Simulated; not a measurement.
# TiSi2: relaxation and properties, part 2 of 4

This session takes TiSi2 and sets out to relax cell and atoms, compute bands, density of states and charges and compare with the cell as listed.

DFT PBE, scalar-relativistic, plane waves, PAW. Earlier steps stand in the parts before.

### Step 3. Full relaxation

Input file input.yaml:

```yaml
crystal:
  lattice:
    - [0.0, 4.118, 4.2615]
    - [2.3865, 0.0, 4.2615]
    - [2.3865, 4.118, 0.0]
  atoms:
    - { symbol: Ti, position: [0.75, 0.75, 0.75] }
    - { symbol: Ti, position: [0.5, 0.5, 0.5] }
    - { symbol: Si, position: [0.083, 0.417, 0.083] }
    - { symbol: Si, position: [0.417, 0.083, 0.417] }
    - { symbol: Si, position: [0.167, 0.833, 0.167] }
    - { symbol: Si, position: [0.833, 0.167, 0.833] }
basis:
  ecutwfc: 420
kpoints:
  mp_grid: { grid: [10, 10, 10] }
hamiltonian:
  xc: pbe
scf:
  occupations: { method: gaussian, width: 0.1 }
output:
  forces: true
  stress: true
  eigenvalues: true
relax:
  adjacent_minimum: "off"
  f_tol: 0.005
  max_steps: 80
  cell: { stress_tol: 0.05 }
```

Launch:

```console
> dft run input.yaml --threads 1 --pin off --max-ram 2560MiB --backend cpu --events-out ev --progress --plain --runs-dir out
```

What it wrote:

```text
Warning: RAYON_NUM_THREADS=1 ignored (pool sized by the plan → 1); use --threads N
Engine: dft, aarch64-unknown-linux-gnu
Pseudopotentials: kind: paw
Pseudopotential: Ti, paw, valence charge 12, recommended cutoff 420 eV (normal), Ti.paw
Pseudopotential: Si, paw, valence charge 4, recommended cutoff 420 eV (normal), Si.paw
Functional definition: PBE
  parameter kappa = 0.804
  parameter beta = 0.06672455060314922
  exchange = pbe_x(kappa = kappa, mu = beta*pi^2/3)
  correlation = pbe_c(beta = beta)
Crystal: 6 atoms, lattice volume = 83.761 Å³
Basis set: ecut = 420 eV, 1617 PW (Γ), exchange–correlation on 80×72×64 points (8 copies of the dense FFT grid, shifted against one another)
Bands: 26, of which v1, the nominal top of the filled ones, is band 20 counted from 1 (19 counted from 0)
Symmetry: 8 space group operations
Space group: Fddd (ITA 70), of the structure as read, at distance tolerance 4.4e-5 Å
k-points: 171 of 1000
Non-local potential: Ti, projectors of the file, l = 0: 3, l = 1: 2, l = 2: 3, l = 3: 1
Non-local potential: Si, projectors of the file, l = 0: 2, l = 1: 2, l = 2: 2
PAW form: soft (Blöchl's): semilocal exchange-correlation on the pseudo side does not see the compensation charge
PAW one-centre angular grid: Ti, 590 points (default); XC on 64 Gauss nodes
PAW one-centre angular grid: Si, 110 points (default); XC on 64 Gauss nodes
Initial density: superposition of atomic densities (neutral atoms: chi_scale 0, normalization atom), corrected by the library's trained network
Initial wavefunctions: pseudopotential atomic-orbital guess
Functional: x = pbe(κ = 0.804, μ = 0.2195149727645171), c = pbe(β = 0.06672455060314922)
SCF iter   1: F=—  HF=-7545.911460 eV  |F-HF|=—  |Δ(HF+E_count)|=         —  Δρ=4.13e-3  dr2=2.04e-2  ethr=1.77e-3  ⟨swp⟩=6.1  Hψ=22052  notcnv=0
preconditioner: auto → Kerker (q_TF=auto, 2.412 Å⁻¹)  [metal: Δε(μ)=0.018 eV  Ē_g=6.388 eV  σ=0.100 eV  W_gap=0.10  n_scr=16 (ndim 8)  ℏωp=19.9 eV  f_vac=0.000  D(μ)=2.01/eV (n_scr^D=12)]
SCF iter   2: F=—  HF=-7545.909223 eV  |F-HF|=—  |Δ(HF+E_count)|=   2.24e-3  Δρ=1.99e-3  dr2=4.13e-3  ethr=5.09e-5  ⟨swp⟩=1.2  Hψ=5845  notcnv=0
SCF iter   3: F=—  HF=-7545.908837 eV  |F-HF|=—  |Δ(HF+E_count)|=   3.86e-4  Δρ=5.58e-4  dr2=3.49e-4  ethr=1.03e-5  ⟨swp⟩=2.5  Hψ=5905  notcnv=0
SCF iter   4: F=—  HF=-7545.908779 eV  |F-HF|=—  |Δ(HF+E_count)|=   5.80e-5  Δρ=9.66e-5  dr2=7.29e-6  ethr=8.72e-7  ⟨swp⟩=2.0  Hψ=5999  notcnv=0
SCF iter   5: F=—  HF=-7545.908783 eV  |F-HF|=—  |Δ(HF+E_count)|=   4.22e-6  Δρ=1.78e-5  dr2=1.75e-7  ethr=1.82e-8  ⟨swp⟩=2.0  Hψ=6025  notcnv=0
SCF iter   6: F=-7545.908783 eV  HF=-7545.908783 eV  |F-HF|=4.46e-9  |Δ(HF+E_count)|=   2.87e-8  Δρ=2.67e-6  dr2=6.61e-9  ethr=2.50e-10  ⟨swp⟩=8.3  Hψ=18439  notcnv=0
SCF 1 converged in 6 iterations: F = -7545.908783 eV  dr2 = 6.61e-9
relax step   1: F+E_penalty+E_count = -7545.90878299 eV  Δ(F+E_penalty+E_count) = +0.000e0 eV  max|allowed force component| = 2.012e-1 eV/Å  Δτ_max = 0.0000 Å  P = +2.284 GPa  Ω = 83.761 Å³  (6 SCF iters, dr2 threshold 1.00e-7 eV, accepted)
Crystal: 6 atoms, lattice volume = 85.167 Å³
Basis set: ecut = 420 eV, 1631 PW (Γ), exchange–correlation on 80×72×64 points (8 copies of the dense FFT grid, shifted against one another)
Initial density: handed on by an earlier stage of this run
Initial wavefunctions: those handed on with the density
iter 1 solved again at ethr=1.50e-5 eV; its pass at ethr=3.10e-3 eV (dr2=6.01e-3 eV) is discarded
SCF iter   1: F=—  HF=-7545.928196 eV  |F-HF|=—  |Δ(HF+E_count)|=         —  Δρ=1.77e-3  dr2=5.93e-3  ethr=1.50e-5  ⟨swp⟩=1.3  Hψ=23321  notcnv=0
preconditioner: auto → Kerker (q_TF=auto, 2.405 Å⁻¹)  [metal: Δε(μ)=0.007 eV  Ē_g=6.340 eV  σ=0.100 eV  W_gap=0.04  n_scr=16 (ndim 8)  ℏωp=19.7 eV  f_vac=0.000  D(μ)=2.09/eV (n_scr^D=12)]
SCF iter   2: F=—  HF=-7545.927331 eV  |F-HF|=—  |Δ(HF+E_count)|=   8.65e-4  Δρ=8.34e-4  dr2=1.34e-3  ethr=1.48e-5  ⟨swp⟩=1.7  Hψ=4663  notcnv=0
SCF iter   3: F=—  HF=-7545.926992 eV  |F-HF|=—  |Δ(HF+E_count)|=   3.40e-4  Δρ=2.23e-4  dr2=8.17e-5  ethr=3.35e-6  ⟨swp⟩=2.7  Hψ=6272  notcnv=0
SCF iter   4: F=—  HF=-7545.926973 eV  |F-HF|=—  |Δ(HF+E_count)|=   1.89e-5  Δρ=5.03e-5  dr2=2.24e-6  ethr=2.04e-7  ⟨swp⟩=2.0  Hψ=6390  notcnv=0
iter 5 did not close the SCF: its close was put off for the readings that it lacked (scf_convergence_deferred on its scf_iter line)
SCF iter   5: F=-7545.926972 eV  HF=-7545.926972 eV  |F-HF|=1.66e-8  |Δ(HF+E_count)|=   3.29e-7  Δρ=7.52e-6  dr2=4.51e-8  ethr=5.60e-9  ⟨swp⟩=2.1  Hψ=5929  notcnv=0
SCF iter   6: F=-7545.926972 eV  HF=-7545.926972 eV  |F-HF|=4.70e-10  |Δ(HF+E_count)|=  3.53e-10  Δρ=1.56e-6  dr2=1.59e-9  ethr=1.13e-10  ⟨swp⟩=1.9  Hψ=13177  notcnv=0
SCF 2 converged in 6 iterations: F = -7545.926972 eV  dr2 = 1.59e-9
relax step   2: F+E_penalty+E_count = -7545.92697236 eV  Δ(F+E_penalty+E_count) = -1.819e-2 eV  max|allowed force component| = 9.625e-2 eV/Å  Δτ_max = 0.0151 Å  P = -0.093 GPa  Ω = 85.167 Å³  energy of the carried Pulay correction = -2.614e-4 eV  (6 SCF iters, dr2 threshold 6.00e-7 eV, accepted)
Crystal: 6 atoms, lattice volume = 85.235 Å³
Basis set: ecut = 420 eV, 1627 PW (Γ), exchange–correlation on 80×72×64 points (8 copies of the dense FFT grid, shifted against one another)
iter 1 solved again at ethr=3.92e-6 eV; its pass at ethr=3.10e-3 eV (dr2=1.57e-3 eV) is discarded
SCF iter   1: F=—  HF=-7545.930560 eV  |F-HF|=—  |Δ(HF+E_count)|=         —  Δρ=1.00e-3  dr2=1.64e-3  ethr=3.92e-6  ⟨swp⟩=2.4  Hψ=21495  notcnv=0
preconditioner: auto → Kerker (q_TF=auto, 2.405 Å⁻¹)  [metal: Δε(μ)=0.010 eV  Ē_g=6.324 eV  σ=0.100 eV  W_gap=0.06  n_scr=16 (ndim 8)  ℏωp=19.7 eV  f_vac=0.000  D(μ)=2.17/eV (n_scr^D=16)]
SCF iter   2: F=—  HF=-7545.930256 eV  |F-HF|=—  |Δ(HF+E_count)|=   3.04e-4  Δρ=5.34e-4  dr2=4.64e-4  ethr=3.92e-6  ⟨swp⟩=1.1  Hψ=4475  notcnv=0
SCF iter   3: F=—  HF=-7545.930115 eV  |F-HF|=—  |Δ(HF+E_count)|=   1.41e-4  Δρ=1.18e-4  dr2=1.87e-5  ethr=1.16e-6  ⟨swp⟩=2.2  Hψ=6093  notcnv=0
SCF iter   4: F=—  HF=-7545.930111 eV  |F-HF|=—  |Δ(HF+E_count)|=   3.91e-6  Δρ=3.04e-5  dr2=6.14e-7  ethr=4.69e-8  ⟨swp⟩=2.2  Hψ=6446  notcnv=0
iter 5 did not close the SCF: its close was put off for the readings that it lacked (scf_convergence_deferred on its scf_iter line)
SCF iter   5: F=-7545.930111 eV  HF=-7545.930111 eV  |F-HF|=4.54e-9  |Δ(HF+E_count)|=   3.83e-8  Δρ=6.04e-6  dr2=2.25e-8  ethr=1.53e-9  ⟨swp⟩=2.3  Hψ=6171  notcnv=0
SCF iter   6: F=-7545.930111 eV  HF=-7545.930111 eV  |F-HF|=3.16e-10  |Δ(HF+E_count)|=   2.33e-9  Δρ=7.93e-7  dr2=5.84e-10  ethr=5.62e-11  ⟨swp⟩=1.1  Hψ=11911  notcnv=0
SCF 3 converged in 6 iterations: F = -7545.930111 eV  dr2 = 5.84e-10
relax step   3: F+E_penalty+E_count = -7545.93011097 eV  Δ(F+E_penalty+E_count) = -3.139e-3 eV  max|allowed force component| = 4.209e-2 eV/Å  Δτ_max = 0.0096 Å  P = -0.258 GPa  Ω = 85.235 Å³  energy of the carried Pulay correction = -2.739e-4 eV  (6 SCF iters, dr2 threshold 6.00e-7 eV, accepted)
Crystal: 6 atoms, lattice volume = 85.022 Å³
iter 1 solved again at ethr=1.15e-6 eV; its pass at ethr=3.10e-3 eV (dr2=4.58e-4 eV) is discarded
SCF iter   1: F=—  HF=-7545.930878 eV  |F-HF|=—  |Δ(HF+E_count)|=         —  Δρ=5.59e-4  dr2=4.87e-4  ethr=1.15e-6  ⟨swp⟩=2.3  Hψ=21389  notcnv=0
preconditioner: auto → Kerker (q_TF=auto, 2.406 Å⁻¹)  [metal: Δε(μ)=0.005 eV  Ē_g=6.331 eV  σ=0.100 eV  W_gap=0.03  n_scr=16 (ndim 8)  ℏωp=19.7 eV  f_vac=0.000  D(μ)=2.21/eV (n_scr^D=16)]
SCF iter   2: F=—  HF=-7545.930795 eV  |F-HF|=—  |Δ(HF+E_count)|=   8.34e-5  Δρ=2.92e-4  dr2=1.22e-4  ethr=1.15e-6  ⟨swp⟩=1.8  Hψ=4851  notcnv=0
SCF iter   3: F=—  HF=-7545.930750 eV  |F-HF|=—  |Δ(HF+E_count)|=   4.45e-5  Δρ=9.61e-5  dr2=1.22e-5  ethr=3.05e-7  ⟨swp⟩=2.4  Hψ=6189  notcnv=0
iter 4 did not close the SCF: its close was put off for the readings that it lacked (scf_convergence_deferred on its scf_iter line)
SCF iter   4: F=-7545.930747 eV  HF=-7545.930748 eV  |F-HF|=5.81e-8  |Δ(HF+E_count)|=   2.84e-6  Δρ=1.63e-5  dr2=1.95e-7  ethr=3.05e-8  ⟨swp⟩=2.7  Hψ=7126  notcnv=0
iter 5 did not close the SCF: its close was put off for the readings that it lacked (scf_convergence_deferred on its scf_iter line)
SCF iter   5: F=-7545.930747 eV  HF=-7545.930747 eV  |F-HF|=3.60e-9  |Δ(HF+E_count)|=   3.18e-8  Δρ=3.65e-6  dr2=9.29e-9  ethr=4.88e-10  ⟨swp⟩=2.1  Hψ=6336  notcnv=0
SCF iter   6: F=-7545.930747 eV  HF=-7545.930747 eV  |F-HF|=1.69e-10  |Δ(HF+E_count)|=   1.47e-9  Δρ=4.52e-7  dr2=2.54e-10  ethr=2.32e-11  ⟨swp⟩=1.5  Hψ=11757  notcnv=0
SCF 4 converged in 6 iterations: F = -7545.930747 eV  dr2 = 2.54e-10
relax step   4: F+E_penalty+E_count = -7545.93074747 eV  Δ(F+E_penalty+E_count) = -6.365e-4 eV  max|allowed force component| = 9.259e-3 eV/Å  Δτ_max = 0.0082 Å  P = +0.092 GPa  Ω = 85.022 Å³  energy of the carried Pulay correction = -2.347e-4 eV  (6 SCF iters, dr2 threshold 2.27e-7 eV, accepted)
Crystal: 6 atoms, lattice volume = 85.082 Å³
iter 1 solved again at ethr=2.24e-8 eV; its pass at ethr=3.10e-3 eV (dr2=8.98e-6 eV) is discarded
SCF iter   1: F=—  HF=-7545.930854 eV  |F-HF|=—  |Δ(HF+E_count)|=         —  Δρ=1.33e-4  dr2=1.36e-5  ethr=2.24e-8  ⟨swp⟩=2.5  Hψ=22782  notcnv=0
preconditioner: auto → Kerker (q_TF=auto, 2.406 Å⁻¹)  [metal: Δε(μ)=0.008 eV  Ē_g=6.326 eV  σ=0.100 eV  W_gap=0.05  n_scr=16 (ndim 8)  ℏωp=19.7 eV  f_vac=0.000  D(μ)=2.20/eV (n_scr^D=16)]
SCF iter   2: F=—  HF=-7545.930847 eV  |F-HF|=—  |Δ(HF+E_count)|=   7.44e-6  Δρ=7.17e-5  dr2=4.35e-6  ethr=2.24e-8  ⟨swp⟩=1.1  Hψ=4477  notcnv=0
iter 3 did not close the SCF: its close was put off for the readings that it lacked (scf_convergence_deferred on its scf_iter line)
SCF iter   3: F=-7545.930845 eV  HF=-7545.930845 eV  |F-HF|=6.47e-8  |Δ(HF+E_count)|=   1.35e-6  Δρ=1.25e-5  dr2=1.34e-7  ethr=1.09e-8  ⟨swp⟩=2.2  Hψ=6856  notcnv=0
iter 4 did not close the SCF: its close was put off for the readings that it lacked (scf_convergence_deferred on its scf_iter line)
SCF iter   4: F=-7545.930845 eV  HF=-7545.930845 eV  |F-HF|=2.73e-9  |Δ(HF+E_count)|=   2.95e-8  Δρ=2.95e-6  dr2=5.99e-9  ethr=3.35e-10  ⟨swp⟩=2.9  Hψ=7757  notcnv=0
iter 5 did not close the SCF: its close was put off for the readings that it lacked (scf_convergence_deferred on its scf_iter line)
SCF iter   5: F=-7545.930845 eV  HF=-7545.930845 eV  |F-HF|=5.64e-11  |Δ(HF+E_count)|=  3.33e-10  Δρ=7.61e-7  dr2=2.40e-10  ethr=1.50e-11  ⟨swp⟩=2.9  Hψ=7569  notcnv=0
SCF iter   6: F=-7545.930845 eV  HF=-7545.930845 eV  |F-HF|=1.82e-12  |Δ(HF+E_count)|=  7.73e-11  Δρ=8.17e-8  dr2=4.38e-12  ethr=1.00e-12  ⟨swp⟩=1.0  Hψ=9759  notcnv=0
SCF 5 converged in 6 iterations: F = -7545.930845 eV  dr2 = 4.38e-12
relax step   5: F+E_penalty+E_count = -7545.93084513 eV  Δ(F+E_penalty+E_count) = -9.766e-5 eV  max|allowed force component| = 1.807e-3 eV/Å  Δτ_max = 0.0009 Å  P = +0.006 GPa  Ω = 85.082 Å³  energy of the carried Pulay correction = -2.457e-4 eV  (6 SCF iters, dr2 threshold 2.00e-7 eV, accepted)
iter 1 solved again at ethr=1.39e-8 eV; its pass at ethr=3.10e-3 eV (dr2=5.55e-6 eV) is discarded
SCF iter   1: F=—  HF=-7545.930866 eV  |F-HF|=—  |Δ(HF+E_count)|=         —  Δρ=7.35e-5  dr2=6.57e-6  ethr=1.39e-8  ⟨swp⟩=2.0  Hψ=22085  notcnv=0
preconditioner: auto → Kerker (q_TF=auto, 2.406 Å⁻¹)  [metal: Δε(μ)=0.010 eV  Ē_g=6.326 eV  σ=0.100 eV  W_gap=0.06  n_scr=16 (ndim 8)  ℏωp=19.7 eV  f_vac=0.000  D(μ)=2.20/eV (n_scr^D=16)]
SCF iter   2: F=—  HF=-7545.930861 eV  |F-HF|=—  |Δ(HF+E_count)|=   5.46e-6  Δρ=3.97e-5  dr2=2.00e-6  ethr=1.39e-8  ⟨swp⟩=1.0  Hψ=4450  notcnv=0
SCF iter   3: F=—  HF=-7545.930860 eV  |F-HF|=—  |Δ(HF+E_count)|=   6.51e-7  Δρ=7.99e-6  dr2=7.36e-8  ethr=4.99e-9  ⟨swp⟩=2.6  Hψ=6432  notcnv=0
iter 4 did not close the SCF: its close was put off for the readings that it lacked (scf_convergence_deferred on its scf_iter line)
SCF iter   4: F=-7545.930860 eV  HF=-7545.930860 eV  |F-HF|=1.08e-9  |Δ(HF+E_count)|=   1.69e-8  Δρ=1.97e-6  dr2=2.74e-9  ethr=1.84e-10  ⟨swp⟩=2.5  Hψ=6812  notcnv=0
iter 5 did not close the SCF: its close was put off for the readings that it lacked (scf_convergence_deferred on its scf_iter line)
SCF iter   5: F=-7545.930860 eV  HF=-7545.930860 eV  |F-HF|=3.64e-12  |Δ(HF+E_count)|=  1.85e-10  Δρ=5.08e-7  dr2=1.32e-10  ethr=6.85e-12  ⟨swp⟩=2.6  Hψ=7245  notcnv=0
SCF iter   6: F=-7545.930860 eV  HF=-7545.930860 eV  |F-HF|=2.73e-12  |Δ(HF+E_count)|=  1.00e-11  Δρ=5.89e-8  dr2=3.55e-12  ethr=1.00e-12  ⟨swp⟩=1.0  Hψ=9580  notcnv=0
SCF 6 converged in 6 iterations: F = -7545.930860 eV  dr2 = 3.55e-12
relax step   6: F+E_penalty+E_count = -7545.93086003 eV  Δ(F+E_penalty+E_count) = -1.491e-5 eV  max|allowed force component| = 7.075e-4 eV/Å  Δτ_max = 0.0004 Å  P = -0.005 GPa  Ω = 85.082 Å³  energy of the carried Pulay correction = -2.457e-4 eV  (6 SCF iters, dr2 threshold 2.22e-8 eV, accepted)
Initial wavefunctions: pseudopotential atomic-orbital guess (no wavefunctions were taken with the density)
iter 1 solved again at ethr=4.63e-8 eV; its pass at ethr=3.10e-3 eV (dr2=1.85e-5 eV) is discarded
SCF iter   1: F=—  HF=-7545.931102 eV  |F-HF|=—  |Δ(HF+E_count)|=         —  Δρ=8.38e-5  dr2=1.37e-7  ethr=4.63e-8  ⟨swp⟩=3.0  Hψ=32468  notcnv=0
SCF iter   2: F=—  HF=-7545.931109 eV  |F-HF|=—  |Δ(HF+E_count)|=   7.04e-6  Δρ=4.25e-5  dr2=3.49e-8  ethr=3.43e-10  ⟨swp⟩=1.8  Hψ=4884  notcnv=0
SCF iter   3: F=—  HF=-7545.931112 eV  |F-HF|=—  |Δ(HF+E_count)|=   3.27e-6  Δρ=1.25e-6  dr2=5.27e-10  ethr=8.72e-11  ⟨swp⟩=1.0  Hψ=4446  notcnv=0
iter 4 did not close the SCF: its close was put off for the readings that it lacked (scf_convergence_deferred on its scf_iter line)
SCF iter   4: F=-7545.931112 eV  HF=-7545.931112 eV  |F-HF|=7.28e-12  |Δ(HF+E_count)|=   1.72e-9  Δρ=1.63e-7  dr2=8.33e-12  ethr=1.32e-12  ⟨swp⟩=2.6  Hψ=7225  notcnv=0
iter 5 did not close the SCF: its close was put off for the readings that it lacked (scf_convergence_deferred on its scf_iter line)
SCF iter   5: F=-7545.931112 eV  HF=-7545.931112 eV  |F-HF|=9.09e-13  |Δ(HF+E_count)|=  6.37e-12  Δρ=2.60e-8  dr2=5.56e-13  ethr=1.00e-12  ⟨swp⟩=1.0  Hψ=4446  notcnv=0
iter 6 did not close the SCF: its close was put off for the readings that it lacked (scf_convergence_deferred on its scf_iter line)
SCF iter   6: F=-7545.931112 eV  HF=-7545.931112 eV  |F-HF|=1.82e-12  |Δ(HF+E_count)|=  9.09e-13  Δρ=4.69e-9  dr2=1.16e-14  ethr=1.00e-12  ⟨swp⟩=1.0  Hψ=4446  notcnv=0
iter 7 did not close the SCF: its close was put off for the readings that it lacked (scf_convergence_deferred on its scf_iter line)
SCF iter   7: F=-7545.931112 eV  HF=-7545.931112 eV  |F-HF|=9.09e-13  |Δ(HF+E_count)|=  9.09e-13  Δρ=5.95e-10  dr2=2.55e-16  ethr=1.00e-12  ⟨swp⟩=1.0  Hψ=4446  notcnv=0
SCF iter   8: F=-7545.931112 eV  HF=-7545.931112 eV  |F-HF|=9.09e-13  |Δ(HF+E_count)|=    0.00e0  Δρ=1.83e-10  dr2=2.95e-17  ethr=1.00e-12  ⟨swp⟩=1.0  Hψ=9641  notcnv=0
SCF 7 converged in 8 iterations: F = -7545.931112 eV  dr2 = 2.95e-17
relax step   7: F+E_penalty+E_count = -7545.93111199 eV  Δ(F+E_penalty+E_count) = -2.520e-4 eV  max|allowed force component| = 6.678e-4 eV/Å  Δτ_max = 0.0000 Å  P = -0.002 GPa  Ω = 85.082 Å³  stress off target by 1.31e-2 GPa  SCF on the basis re-selected at this cell (its energy is not comparable with the rows above)  (8 SCF iters)
basis re-selected at this cell: Δ(F+E_penalty+E_count) = -2.520e-4 eV, ΔP = +0.003 GPa vs the last step (what re-selecting the basis moved, of the pressure what is left beyond the Pulay correction that the steps carried, after the strain that the cell walked since its last selection, with what the two solves' SCF thresholds leave and, on support functions, any second-order correction that the steps lacked; it is no measure of the basis error at this ecutwfc). This SCF's stress stands 1.31e-2 GPa from its target on what of the cell is left free (relax.cell.stress_tol is 5.00e-2 GPa) and its largest allowed force component is 6.68e-4 eV/Å (relax.f_tol is 5.00e-3 eV/Å): within both
SCF converged after 8 iterations
Free energy (F): -7545.931112 eV
Harris-Foulkes:  -7545.931112 eV  (|F-HF|=9.09e-13)
Internal energy: -7545.920099 eV  (E = F + TS)
E sigma→0 (E₀):  -7545.925606 eV
Entropy (-TS):   -0.011013 eV (-1.835 meV/atom)
Fermi energy:    12.432465 eV
--- Per-component energies (eV) ---
  E_band       = -221.718200
  E_kinetic    = 717.880200
  E_local      = -2040.637913  (includes V_loc(G=0)·N_el)
  E_nonlocal   = 116.814811
  E_hartree    = 888.352905
  E_xc         = -422.881549
  E_vxc        = -440.705144  (∫ρ·V_xc dr)
  E_paw        = -4145.981757  (= ΣΔE_a)
  E_vpaw       = -351.776221  (= ΣTr[D̂ρ^β])
  E_aug_tail   = 0.000258  (compensation charges beyond the density's cutoff)
  E_ewald      = -2659.467054
  E_smearing   = -0.011013  (= −TS)
  E_closure    = -0.000000  (closes the sum)
  Σ components = -7545.931112   (vs F -7545.931112, Δ=0.00e0)
--- Forces (eV/Å), atoms counted from 1 ---
  atom   1  Ti    -0.00000000     0.00000000     0.00000000
  atom   2  Ti     0.00000000    -0.00000000     0.00000000
  atom   3  Si     0.00000000     0.00066783     0.00000000
  atom   4  Si    -0.00000000    -0.00066783     0.00000000
  atom   5  Si    -0.00000000    -0.00066783     0.00000000
  atom   6  Si     0.00000000     0.00066783     0.00000000
  max |Σ_I F_I| component: 0.00e0 eV/Å
--- Stress (GPa, compression-positive) ---
       -0.000292       0.000000      -0.000000
        0.000000       0.008021       0.000000
       -0.000000       0.000000      -0.013117
  P = ⅓ Tr σ = -0.0018 GPa (-0.018 kbar)
--- Band table (eV; the first three rows and the last of 171) ---
  k-point 0: bands = ["-43.8465", "-43.8196", "-20.2251", "-20.2175", "-20.1414", "-20.1269", "-20.1097", "-20.1048", "-0.0735", "5.7536", "6.6800", "7.0995", "7.4800", "8.6717", "8.7029", "9.9301", "10.1950", "10.3740", "10.6565", "11.0702", "11.5260", "14.4710", "15.5008", "15.6832", "15.8231", "15.8244"]
  k-point 1: bands = ["-43.8460", "-43.8201", "-20.2249", "-20.2170", "-20.1439", "-20.1269", "-20.1095", "-20.1047", "0.0306", "5.6114", "6.2214", "6.9898", "7.7603", "8.6458", "8.9214", "9.8728", "10.1129", "10.3428", "11.0539", "11.1093", "11.5028", "14.3715", "15.4435", "15.5091", "15.7418", "15.8082"]
  k-point 2: bands = ["-43.8445", "-43.8215", "-20.2261", "-20.2137", "-20.1510", "-20.1266", "-20.1094", "-20.1038", "0.3370", "5.2691", "5.4228", "6.8899", "7.7759", "8.5587", "9.4181", "9.5251", "10.5141", "10.6352", "11.2795", "11.3122", "11.7418", "14.0792", "15.1598", "15.2438", "15.4102", "15.4975"]
  k-point 170: bands = ["-43.8329", "-43.8329", "-20.1925", "-20.1925", "-20.1693", "-20.1693", "-20.1060", "-20.1060", "1.8400", "1.8400", "7.4613", "7.4613", "7.5731", "7.5731", "9.5140", "9.5140", "10.8673", "10.8673", "11.4742", "11.4742", "13.1923", "13.1923", "15.6105", "15.6105", "15.8193", "15.8193"]
--- Relaxed structure (6 steps of the walk, 6 accepted, 1 SCFs on fresh bases) ---
  F+E_penalty+E_count = -7545.93111199 eV   max|allowed force component| = 6.678e-4 eV/Å   (the final SCF, on the basis selected at the relaxed cell)
  cell:  # Å, volume = 85.0821 Å³
    - [0.0, 4.135181125819412, 4.279597605244233]
    - [2.4038689106751483, 0.0, 4.279597605244233]
    - [2.4038689106751483, 4.135181125819412, 0.0]
  atoms:
    - { symbol: Ti, position: [0.75, 0.7499999999999998, 0.7500000000000001] }
    - { symbol: Ti, position: [0.5, 0.4999999999999999, 0.5] }
    - { symbol: Si, position: [0.08682445891415366, 0.4131755410858463, 0.08682445891415366] }
    - { symbol: Si, position: [0.4131755410858463, 0.08682445891415363, 0.4131755410858463] }
    - { symbol: Si, position: [0.16317554108584637, 0.8368244589141536, 0.16317554108584637] }
    - { symbol: Si, position: [0.8368244589141536, 0.1631755410858463, 0.8368244589141536] }
```

It took 2.4 min on 1 thread of Arm Neoverse V2, shared host; peak memory 0.57 GiB.

Step by step:

| step | E - E(step 1) (eV/cell) | largest force component (eV/Å) | pressure (GPa) | volume (Å³) |
| --- | --- | --- | --- | --- |
| 1 | 0.0000 | 0.2012 | 2.28 | 83.76 |
| 2 | -0.0182 | 0.0963 | -0.09 | 85.17 |
| 3 | -0.0213 | 0.0421 | -0.26 | 85.23 |
| 4 | -0.0220 | 0.0093 | 0.09 | 85.02 |
| 5 | -0.0221 | 0.0018 | 0.01 | 85.08 |
| 6 | -0.0221 | 0.0007 | 0.00 | 85.08 |
| 7 | -0.0223 | 0.0007 | 0.00 | 85.08 |

Step 1 is the start. Step 7 repeats the geometry before it on a plane-wave basis chosen anew for that cell, so its energy need not be comparable with the rows above.

Lengths and angles in the start's conventional setting:

|  | before | after | change |
| --- | --- | --- | --- |
| a (Å) | 4.773 | 4.808 | +0.7 % |
| b (Å) | 8.236 | 8.270 | +0.4 % |
| c (Å) | 8.523 | 8.559 | +0.4 % |
| volume (Å³/atom) | 13.96 | 14.18 | +1.6 % |
| shortest distance (Å) | 2.536 | 2.534 | -0.1 % |
| space group (0.01 Å) | Fddd | Fddd | same |

Forces and stress were held to the start's 8 operations: a distortion of lower symmetry was not tested.

(Continued in part 3 of 4.)
